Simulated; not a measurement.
# YbPb5: properties of a relaxed candidate

This session takes a relaxed cell of YbPb5 and sets out to see whether it has a gap, which orbitals make up the states near it and how charge is shared, repeat the electronic structure at other levels of theory and measure the bulk modulus from energies at several volumes.

Program: an electronic-structure code. Level of theory: DFT PBE, scalar-relativistic, plane waves, PAW, unless a step names another level. These are calculated values, not measurements.

### Step 1. The starting structure

The structure is tetragonal, space group P4/mmm (No. 123). The conventional cell has a = 3.653 Å, b = 3.653 Å, c = 14.112 Å, α = 90.00°, β = 90.00°, γ = 90.00°. Yb (site symmetry 4/mmm) is surrounded by 8 Pb at 3.43 Å and 4 Yb at 3.65 Å. Pb (site symmetry 4mm) has 12 Pb at 3.50 to 3.65 Å as nearest neighbours. Pb (site symmetry 4mm) has 4 Yb at 3.43 Å and 8 Pb at 3.50 to 3.65 Å as nearest neighbours. Pb (site symmetry 4/mmm) has 12 Pb at 3.56 to 3.65 Å as nearest neighbours.

Structure file:

```cif
data_structure
_symmetry_space_group_name_H-M 'P 1'
_symmetry_Int_Tables_number 1
_cell_length_a 3.6529
_cell_length_b 3.6529
_cell_length_c 14.1122
_cell_angle_alpha 90.000
_cell_angle_beta 90.000
_cell_angle_gamma 90.000
_cell_volume 188.31
loop_
_atom_site_label
_atom_site_type_symbol
_atom_site_fract_x
_atom_site_fract_y
_atom_site_fract_z
_atom_site_occupancy
Yb1 Yb 0.50000 0.50000 0.00000 1
Pb1 Pb 0.50000 0.50000 0.32686 1
Pb2 Pb 0.50000 0.50000 0.67314 1
Pb3 Pb 0.00000 0.00000 0.15942 1
Pb4 Pb 0.00000 0.00000 0.84058 1
Pb5 Pb 0.00000 0.00000 0.50000 1
```

It is the end of an earlier relaxation with the same method, from a database cell with other species swapped in; it needn't be the stable form of this composition. At a tolerance of 0.05 Å it has space group P4/mmm (No. 123); it has 31.38 Å³/atom, an uncorrected energy of -0.11 eV/atom over the elements.

### Step 2. Bands, states and charges

Input file input.yaml:

```yaml
crystal:
  lattice:
    - [3.6528910219, 0.0, 0.0]
    - [0.0, 3.6528910219, 0.0]
    - [0.0, 0.0, 14.1121737235]
  atoms:
    - { symbol: Yb, position: [0.5, 0.5, 0.0] }
    - { symbol: Pb, position: [0.5, 0.5, 0.3268584849] }
    - { symbol: Pb, position: [0.5, 0.5, 0.6731415151] }
    - { symbol: Pb, position: [0.0, 0.0, 0.1594215022] }
    - { symbol: Pb, position: [0.0, 0.0, 0.8405784978] }
    - { symbol: Pb, position: [0.0, 0.0, 0.5] }
basis:
  ecutwfc: 420
kpoints:
  mp_grid: { grid: [10, 10, 4] }
  band_path:
    path:
      - [[0.0, 0.0, 0.0], [0.0, 0.5, 0.0], [0.5, 0.5, 0.0], [0.0, 0.0, 0.0], [0.0, 0.0, 0.5], [0.0, 0.5, 0.5], [0.5, 0.5, 0.5], [0.0, 0.0, 0.5]]
      - [[0.0, 0.5, 0.0], [0.0, 0.5, 0.5]]
      - [[0.5, 0.5, 0.0], [0.5, 0.5, 0.5]]
    npoints: 14
hamiltonian:
  xc: pbe
scf:
  occupations: { method: gaussian, width: 0.1 }
  n_extra_bands: 15
output:
  forces: true
  stress: true
  eigenvalues: true
  populations: true
  dos: { projected: true, de: 0.02, nscf_kmesh: { grid: [12, 12, 5] } }
  bader: true
  write_density: true
  write_potential: true
  elf: true
  volumetric_format: npy
```

Run with:

```sh
$ dft run input.yaml --threads 1 --pin off --max-ram 2560MiB --backend cpu --events-out ev --progress --plain --runs-dir out
```

Output:

```text
Warning: RAYON_NUM_THREADS=1 ignored (pool sized by the plan → 1); use --threads N
Yb: projections on atomic orbitals take those of the free atom [Kr 4d10] 4f14 5s2 5p6 5d0 6s2, of charge +0.00 (hamiltonian.pseudopotentials.projection_atoms); the dataset's partial waves leave at most 1.5e-4 of an orbital's norm unspanned inside its sphere
scf.n_extra_bands = 15 over 47 filled bands (N_el = 94.0): the run solves 62 bands
Engine: dft, aarch64-unknown-linux-gnu
Pseudopotentials: kind: paw
Pseudopotential: Yb, paw, valence charge 24, recommended cutoff 420 eV (normal), Yb.paw
Pseudopotential: Pb, paw, valence charge 14, recommended cutoff 420 eV (normal), Pb.paw
Functional definition: PBE
  parameter kappa = 0.804
  parameter beta = 0.06672455060314922
  exchange = pbe_x(kappa = kappa, mu = beta*pi^2/3)
  correlation = pbe_c(beta = beta)
Crystal: 6 atoms, lattice volume = 188.307 Å³
Basis set: ecut = 420 eV, 3663 PW (Γ), exchange–correlation on 50×50×192 points (8 copies of the dense FFT grid, shifted against one another)
Bands: 62, of which v1, the nominal top of the filled ones, is band 47 counted from 1 (46 counted from 0)
Symmetry: 16 space group operations
Space group: P4/mmm (ITA 123), of the structure as read, at distance tolerance 5.7e-5 Å
k-points: 63 of 400
Non-local potential: Yb, projectors of the file, l = 0: 3, l = 1: 2, l = 2: 2, l = 3: 3
Non-local potential: Pb, projectors of the file, l = 0: 2, l = 1: 2, l = 2: 2, l = 3: 2
PAW form: soft (Blöchl's): semilocal exchange-correlation on the pseudo side does not see the compensation charge
PAW one-centre angular grid: Yb, 590 points (default); XC on 64 Gauss nodes
PAW one-centre angular grid: Pb, 590 points (default); XC on 64 Gauss nodes
Initial density: superposition of atomic densities (neutral atoms: chi_scale 0, normalization atom), corrected by the library's trained network
Initial wavefunctions: pseudopotential atomic-orbital guess
Functional: x = pbe(κ = 0.804, μ = 0.2195149727645171), c = pbe(β = 0.06672455060314922)
SCF iter   1: F=—  HF=-73327.761936 eV  |F-HF|=—  |Δ(HF+E_count)|=         —  Δρ=4.64e-3  dr2=6.54e-2  ethr=1.77e-3  ⟨swp⟩=7.8  Hψ=17962  notcnv=0  defer=80
preconditioner: auto → Kerker (q_TF=auto, 2.430 Å⁻¹)  [metal: Δε(μ)=0.012 eV  Ē_g=15.391 eV  σ=0.100 eV  W_gap=0.07  n_scr=38 (ndim 8)  ℏωp=26.0 eV  f_vac=0.000  D(μ)=3.24/eV (n_scr^D=10)]
SCF iter   2: F=—  HF=-73327.756386 eV  |F-HF|=—  |Δ(HF+E_count)|=   5.55e-3  Δρ=1.71e-3  dr2=1.46e-2  ethr=6.95e-5  ⟨swp⟩=2.1  Hψ=5749  notcnv=0  defer=102
SCF iter   3: F=—  HF=-73327.754364 eV  |F-HF|=—  |Δ(HF+E_count)|=   2.02e-3  Δρ=7.15e-4  dr2=3.37e-3  ethr=1.55e-5  ⟨swp⟩=1.5  Hψ=4388  notcnv=0  defer=102
SCF iter   4: F=—  HF=-73327.754158 eV  |F-HF|=—  |Δ(HF+E_count)|=   2.06e-4  Δρ=2.38e-4  dr2=1.75e-4  ethr=3.59e-6  ⟨swp⟩=1.3  Hψ=3647  notcnv=0  defer=102
SCF iter   5: F=—  HF=-73327.754180 eV  |F-HF|=—  |Δ(HF+E_count)|=   2.23e-5  Δρ=1.61e-4  dr2=6.99e-5  ethr=1.86e-7  ⟨swp⟩=2.0  Hψ=6379  notcnv=0  defer=102
SCF iter   6: F=—  HF=-73327.754197 eV  |F-HF|=—  |Δ(HF+E_count)|=   1.66e-5  Δρ=4.77e-5  dr2=5.97e-6  ethr=7.44e-8  ⟨swp⟩=2.0  Hψ=5064  notcnv=0  defer=102
SCF iter   7: F=—  HF=-73327.754196 eV  |F-HF|=—  |Δ(HF+E_count)|=   8.88e-7  Δρ=7.99e-6  dr2=3.38e-7  ethr=6.35e-9  ⟨swp⟩=2.0  Hψ=5212  notcnv=0  defer=102
SCF iter   8: F=-73327.754196 eV  HF=-73327.754196 eV  |F-HF|=5.52e-8  |Δ(HF+E_count)|=   4.69e-8  Δρ=4.29e-6  dr2=5.48e-8  ethr=1.06e-10  ⟨swp⟩=17.2  Hψ=37684  notcnv=0
SCF 1 converged in 8 iterations: F = -73327.754196 eV  dr2 = 5.48e-8
NSCF: frozen V_eff on 129 k-points
NSCF: frozen V_eff on 84 k-points
SCF converged after 8 iterations
Free energy (F): -73327.754196 eV
Harris-Foulkes:  -73327.754196 eV  (|F-HF|=5.52e-8)
Internal energy: -73327.737036 eV  (E = F + TS)
E sigma→0 (E₀):  -73327.745616 eV
Entropy (-TS):   -0.017160 eV (-2.860 meV/atom)
Fermi energy:    10.779596 eV
--- Per-component energies (eV) ---
  E_band       = -190.728439
  E_kinetic    = 1798.510633
  E_local      = -12942.918240  (includes V_loc(G=0)·N_el)
  E_nonlocal   = 2299.051414
  E_hartree    = 5540.428794
  E_xc         = -1265.823931
  E_vxc        = -864.232679  (∫ρ·V_xc dr)
  E_paw        = -59384.775250  (= ΣΔE_a)
  E_vpaw       = -1561.980471  (= ΣTr[D̂ρ^β])
  E_aug_tail   = 0.000257  (compensation charges beyond the density's cutoff)
  E_ewald      = -9372.210712
  E_smearing   = -0.017160  (= −TS)
  E_closure    = -0.000000  (closes the sum)
  Σ components = -73327.754196   (vs F -73327.754196, Δ=0.00e0)
--- Forces (eV/Å), atoms counted from 1 ---
  atom   1  Yb    -0.00000000    -0.00000000     0.00000000
  atom   2  Pb    -0.00000000     0.00000000     0.00084672
  atom   3  Pb     0.00000000     0.00000000    -0.00084672
  atom   4  Pb     0.00000000     0.00000000    -0.00030953
  atom   5  Pb     0.00000000     0.00000000     0.00030953
  atom   6  Pb     0.00000000    -0.00000000     0.00000000
  max |Σ_I F_I| component: 8.67e-19 eV/Å
--- Stress (GPa, compression-positive) ---
        0.011157       0.000000      -0.000000
        0.000000       0.011157       0.000000
       -0.000000       0.000000      -0.000520
  P = ⅓ Tr σ = 0.0073 GPa (0.073 kbar)
--- Band table (eV; the first three rows and the last of 63) ---
  k-point 0: bands = ["-40.8442", "-13.2636", "-13.1500", "-13.1500", "-6.4444", "-6.4228", "-6.3767", "-6.3412", "-6.3284", "-6.3284", "-6.2980", "-6.2797", "-6.2797", "-6.2478", "-6.2310", "-6.1962", "-6.1162", "-6.1090", "-6.1090", "-6.0876", "-6.0868", "-5.9806", "-5.9664", "-5.9121", "-5.9121", "-5.9113", "-5.9113", "-5.9094", "-5.9092", "-0.4421", "0.1639", "0.9194", "2.4769", "3.3741", "7.7696", "8.6012", "10.3714", "10.4024", "10.4024", "10.4105", "10.4307", "10.4307", "10.4348", "11.7192", "12.1956", "12.2992", "12.4311", "12.4311", "12.5701", "12.5701", "13.5138", "14.0525", "14.0525", "14.5157", "14.5157", "15.9825", "16.1244", "16.4444", "16.7855", "16.7855", "16.9432", "17.1593"]
  k-point 1: bands = ["-40.8442", "-13.2636", "-13.1500", "-13.1500", "-6.4444", "-6.4229", "-6.3766", "-6.3413", "-6.3284", "-6.3284", "-6.2980", "-6.2798", "-6.2798", "-6.2478", "-6.2310", "-6.1962", "-6.1162", "-6.1090", "-6.1090", "-6.0878", "-6.0866", "-5.9806", "-5.9664", "-5.9132", "-5.9132", "-5.9103", "-5.9103", "-5.9095", "-5.9091", "-0.4231", "0.0908", "1.0517", "2.2640", "3.5565", "7.3919", "9.1907", "10.3714", "10.4024", "10.4024", "10.4028", "10.4308", "10.4308", "10.4348", "11.2683", "11.7192", "12.3217", "12.3217", "12.7757", "12.7757", "12.9563", "13.6929", "13.6929", "13.7219", "14.9408", "14.9408", "15.5667", "16.0445", "16.4179", "16.4179", "16.4444", "16.9155", "17.2727"]
  k-point 2: bands = ["-40.8442", "-13.2636", "-13.1500", "-13.1500", "-6.4444", "-6.4229", "-6.3764", "-6.3415", "-6.3284", "-6.3284", "-6.2980", "-6.2798", "-6.2798", "-6.2478", "-6.2310", "-6.1961", "-6.1162", "-6.1090", "-6.1090", "-6.0879", "-6.0865", "-5.9806", "-5.9664", "-5.9138", "-5.9138", "-5.9097", "-5.9097", "-5.9096", "-5.9090", "-0.4005", "0.0244", "1.2002", "2.0607", "3.7061", "7.1487", "10.0268", "10.1974", "10.3714", "10.4024", "10.4024", "10.4309", "10.4309", "10.4348", "10.5754", "11.7192", "12.2684", "12.2684", "13.0066", "13.0066", "13.1161", "13.3776", "13.3776", "14.1296", "15.1183", "15.3752", "15.3752", "15.9140", "15.9800", "15.9800", "16.4444", "16.8940", "17.4575"]
  k-point 62: bands = ["-40.8306", "-13.3396", "-13.3396", "-13.2128", "-6.4335", "-6.4335", "-6.3889", "-6.3613", "-6.3554", "-6.3554", "-6.3409", "-6.2563", "-6.1809", "-6.1515", "-6.1515", "-6.1404", "-6.1404", "-6.1019", "-6.0529", "-6.0271", "-6.0154", "-5.9570", "-5.9570", "-5.9410", "-5.9410", "-5.8807", "-5.8649", "-5.8187", "-5.8186", "3.6499", "3.7143", "3.7777", "3.8081", "3.9881", "7.6810", "7.6810", "8.2803", "8.2803", "9.0519", "9.0519", "9.6557", "10.3338", "10.3338", "10.3507", "10.3942", "10.3942", "10.4409", "10.4607", "10.7474", "10.7474", "11.0967", "11.4275", "11.6951", "11.8658", "11.8658", "12.3577", "13.5181", "15.3060", "15.5825", "15.5825", "15.6557", "15.6557"]
--- Löwdin populations: 6 sites ---
  site symbol       q [e]
     0     Yb     24.0533
     1     Pb     13.8849
     2     Pb     13.8849
     3     Pb     13.9922
     4     Pb     13.9922
     5     Pb     13.9920
  spilling = 0.002133 (of n_electrons = 94.000000)
--- Bader charges: 6 sites ---
  site symbol  charge [e]  shift [e]
     0     Yb      1.0450     0.0000
     1     Pb      0.0983     0.0000
     2     Pb      0.0983     0.0000
     3     Pb     -0.5992     0.0000
     4     Pb     -0.5992     0.0000
     5     Pb     -0.0433     0.0000
  estimated error of the sums over rays = 3.8e-4 e
```

Run time: 2.8 min. Hardware: 1 thread of Arm Neoverse V1, shared host; peak memory 1.1 GiB.

By site:

```csv
atom,Löwdin electrons,Bader charge (e),Bader volume (Å³)
Yb1,24.05,+1.04,21.5
Pb2,13.88,+0.10,31.4
Pb3,13.88,+0.10,31.4
Pb4,13.99,-0.60,35.6
Pb5,13.99,-0.60,35.6
Pb6,13.99,-0.04,32.9
```

The Löwdin counts miss 0.20 of the 94 electrons, which the atomic orbitals do not span, so they are no charges.

From bands.tsv, the levels nearest the Fermi level at the path's corners, in eV from the Fermi level:

```
point  band 44  band 45  band 46  band 47  band 48  band 49  band 50  band 51
    Γ     0.94     1.42     1.52     1.65     1.65     1.79     1.79     2.73
    X    -0.34    -0.32    -0.31     0.15     0.85     0.96     1.78     2.58
    M    -0.44    -0.39    -0.39    -0.33    -0.32    -0.31    -0.31     0.10
    Γ     0.94     1.42     1.52     1.65     1.65     1.79     1.79     2.73
    Z    -0.20     0.94     1.49     1.49     2.23     2.23     2.34     2.60
    R    -0.34    -0.31    -0.31    -0.25    -0.01     1.55     2.25     2.58
    A    -0.43    -0.39    -0.39    -0.34    -0.32    -0.03    -0.03     0.32
    Z    -0.20     0.94     1.49     1.49     2.23     2.23     2.34     2.60
    X    -0.34    -0.32    -0.31     0.15     0.85     0.96     1.78     2.58
    R    -0.34    -0.31    -0.31    -0.25    -0.01     1.55     2.25     2.58
    M    -0.44    -0.39    -0.39    -0.33    -0.32    -0.31    -0.31     0.10
    A    -0.43    -0.39    -0.39    -0.34    -0.32    -0.03    -0.03     0.32
```

States per cell in windows of 1 eV, from dos.tsv and pdos.tsv (zero at the Fermi level):

| from | to | total | Yb 5d | Yb 4f | Pb 6s | Pb 6p |
| --- | --- | --- | --- | --- | --- | --- |
| -8 | -7 | 4.19 | 0.21 | 0.00 | 3.58 | 0.34 |
| -7 | -6 | 0.38 | 0.01 | 0.00 | 0.35 | 0.01 |
| -6 | -5 | 0.00 | 0.00 | 0.00 | 0.00 | 0.00 |
| -5 | -4 | 0.00 | 0.00 | 0.00 | 0.00 | 0.00 |
| -4 | -3 | 1.25 | 0.11 | 0.00 | 0.05 | 0.99 |
| -3 | -2 | 4.21 | 0.31 | 0.02 | 0.26 | 3.40 |
| -2 | -1 | 3.33 | 0.30 | 0.08 | 0.34 | 2.48 |
| -1 | 0 | 17.00 | 0.46 | 13.55 | 0.32 | 2.50 |
| 0 | 1 | 3.87 | 0.75 | 0.28 | 0.25 | 2.41 |
| 1 | 2 | 4.84 | 1.08 | 0.03 | 0.25 | 3.20 |
| 2 | 3 | 4.54 | 1.17 | 0.01 | 0.16 | 2.87 |
| 3 | 4 | 4.07 | 1.03 | 0.01 | 0.13 | 2.52 |

The solved bands begin to run out at 4.9 eV, so nothing above is shown.

A further 64 or so states lie below the table's range.

Density in a lattice plane of the grid's cell (edges 3.65 and 14.11 Å, at 0.500 of the third edge), which holds Yb and Pb.

Ten even steps from '0' (0.04 e/Å³) to '9' (37.38 e/Å³):
```
000000
000000
000000
000000
000000
000100
000100
000000
000000
000000
000000
000000
000100
000100
000000
000000
000000
000000
000000
001910
```
Columns run along the first of these edges and rows up along the second, over one cell in 6 and 20 even steps from the bottom left corner. Atoms in the plane (fractional): Yb at (0.50, 0.00), Pb at (0.50, 0.33), Pb at (0.50, 0.67).

ELF in the same plane.

Ten even steps from ' ' (0.03) to '@' (0.76):
```
--  ++@@++  
==--      --
--::......::
::::......::
..::======::
..====  ====
::==--  --==
::--==++==--
::::......::
::::..  ..::
::::......::
::--==++==--
::==--  --==
..====  ====
..::======::
::::......::
--::......::
==--      --
--  ++@@++  
....@@%%@@..
```
Columns run along the first of these edges and rows up along the second, over one cell in 6 and 20 even steps from the bottom left corner. Atoms in the plane (fractional): Yb at (0.50, 0.00), Pb at (0.50, 0.33), Pb at (0.50, 0.67).

Both are smooth fields of the valence electrons: close to the nuclei they are not physical.

(Continued in part 2 of 4.)
